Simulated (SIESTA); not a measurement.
A run of SIESTA 5.4.2:

The input MgCdS2.fdf:

```
SystemName                      MgCdS2
SystemLabel                     MgCdS2
NumberOfSpecies                 3
NumberOfAtoms                   4
%block ChemicalSpeciesLabel
  1  48 Cd
  2  16 S
  3  12 Mg
%endblock ChemicalSpeciesLabel

LatticeConstant                 1.0 Ang
%block LatticeVectors
     3.8076760000     0.0000000000     0.0000000000
     0.0000000000     3.8076760000     0.0000000000
     0.0000000000     0.0000000000     5.3857040000
%endblock LatticeVectors
AtomicCoordinatesFormat         Fractional
%block AtomicCoordinatesAndAtomicSpecies
     0.0041010000    -0.0086950000     0.0042450000  1  Cd
     0.4931060000     0.5076410000     0.0007030000  2  S
    -0.0012220000    -0.0030800000     0.4911970000  2  S
     0.4996130000     0.4894600000     0.5056850000  3  Mg
%endblock AtomicCoordinatesAndAtomicSpecies

%block kgrid.MonkhorstPack
    5   0   0  0.0
    0   5   0  0.0
    0   0   4  0.0
%endblock kgrid.MonkhorstPack
XC.Functional                   GGA
XC.Authors                      PBEsol
PAO.BasisSize                   DZP
PAO.EnergyShift                 0.003 Ry
Mesh.Cutoff                     800 Ry
OccupationFunction              FD
ElectronicTemperature           0.05 eV
MaxSCFIterations                120
SCF.MustConverge                false
SCF.Mixer.Method                Pulay
SCF.Mixer.Weight                0.25
SCF.Mixer.History               8
SCF.DM.Tolerance                5.0e-05
SCF.H.Tolerance                 1.0e-03 eV
WriteForces                     true
Charge.Mulliken                 end
Siesta2Wannier90.WriteMmn       true
Siesta2Wannier90.WriteAmn       true
Siesta2Wannier90.WriteEig       true
Siesta2Wannier90.NumberOfBands  21
%block PAO.Basis
  Cd 5
  n=4 0 2
    2.625 0.000
  n=5 0 2
    7.504 0.000
  n=4 1 2
    2.973 0.000
  n=5 1 1
    7.504
  n=4 2 2
    4.584 0.000
  Mg 4
  n=2 0 2
    2.604 0.000
  n=3 0 2
    8.229 0.000
  n=2 1 2
    2.943 0.000
  n=3 1 1
    8.229
%endblock PAO.Basis
```

The input MgCdS2.win:

```
num_wann = 21
num_bands = 21
num_iter = 2000
num_cg_steps = 50
precond = true
conv_tol = 1.0e-7
conv_window = 5
num_print_cycles = 50
guiding_centres = true

begin unit_cell_cart
ang
   3.8076760000     0.0000000000     0.0000000000
   0.0000000000     3.8076760000     0.0000000000
   0.0000000000     0.0000000000     5.3857040000
end unit_cell_cart

begin atoms_frac
Cd    0.0041010000    -0.0086950000     0.0042450000
S     0.4931060000     0.5076410000     0.0007030000
S    -0.0012220000    -0.0030800000     0.4911970000
Mg    0.4996130000     0.4894600000     0.5056850000
end atoms_frac

begin projections
S:s
S:p
Cd:s
Cd:p
Cd:d
Mg:s
Mg:p
end projections

mp_grid = 4 4 3
begin kpoints
   0.0000000000     0.0000000000     0.0000000000
   0.0000000000     0.0000000000     0.3333333333
   0.0000000000     0.0000000000     0.6666666667
   0.0000000000     0.2500000000     0.0000000000
   0.0000000000     0.2500000000     0.3333333333
   0.0000000000     0.2500000000     0.6666666667
   0.0000000000     0.5000000000     0.0000000000
   0.0000000000     0.5000000000     0.3333333333
   0.0000000000     0.5000000000     0.6666666667
   0.0000000000     0.7500000000     0.0000000000
   0.0000000000     0.7500000000     0.3333333333
   0.0000000000     0.7500000000     0.6666666667
   0.2500000000     0.0000000000     0.0000000000
   0.2500000000     0.0000000000     0.3333333333
   0.2500000000     0.0000000000     0.6666666667
   0.2500000000     0.2500000000     0.0000000000
   0.2500000000     0.2500000000     0.3333333333
   0.2500000000     0.2500000000     0.6666666667
   0.2500000000     0.5000000000     0.0000000000
   0.2500000000     0.5000000000     0.3333333333
   0.2500000000     0.5000000000     0.6666666667
   0.2500000000     0.7500000000     0.0000000000
   0.2500000000     0.7500000000     0.3333333333
   0.2500000000     0.7500000000     0.6666666667
   0.5000000000     0.0000000000     0.0000000000
   0.5000000000     0.0000000000     0.3333333333
   0.5000000000     0.0000000000     0.6666666667
   0.5000000000     0.2500000000     0.0000000000
   0.5000000000     0.2500000000     0.3333333333
   0.5000000000     0.2500000000     0.6666666667
   0.5000000000     0.5000000000     0.0000000000
   0.5000000000     0.5000000000     0.3333333333
   0.5000000000     0.5000000000     0.6666666667
   0.5000000000     0.7500000000     0.0000000000
   0.5000000000     0.7500000000     0.3333333333
   0.5000000000     0.7500000000     0.6666666667
   0.7500000000     0.0000000000     0.0000000000
   0.7500000000     0.0000000000     0.3333333333
   0.7500000000     0.0000000000     0.6666666667
   0.7500000000     0.2500000000     0.0000000000
   0.7500000000     0.2500000000     0.3333333333
   0.7500000000     0.2500000000     0.6666666667
   0.7500000000     0.5000000000     0.0000000000
   0.7500000000     0.5000000000     0.3333333333
   0.7500000000     0.5000000000     0.6666666667
   0.7500000000     0.7500000000     0.0000000000
   0.7500000000     0.7500000000     0.3333333333
   0.7500000000     0.7500000000     0.6666666667
end kpoints
```

Potentials or basis: PseudoDojo 0.4 standard (PBEsol files), DZP (energy shift 0.003 Ry; two zetas on semicore shells).

Run with:

```console
$ wannier90.x -pp MgCdS2
$ siesta MgCdS2.fdf > MgCdS2.out 2>&1
$ wannier90.x MgCdS2
```

Hardware: 1 thread of Arm Neoverse V2, on a shared host.

Task: Estimate the wall time of this run.

Result: It took 71 s on 1 thread of Arm Neoverse V2 (shared host), peak memory 0.44 GiB. Counts: scf iterations 11, k points 53, bands 62.
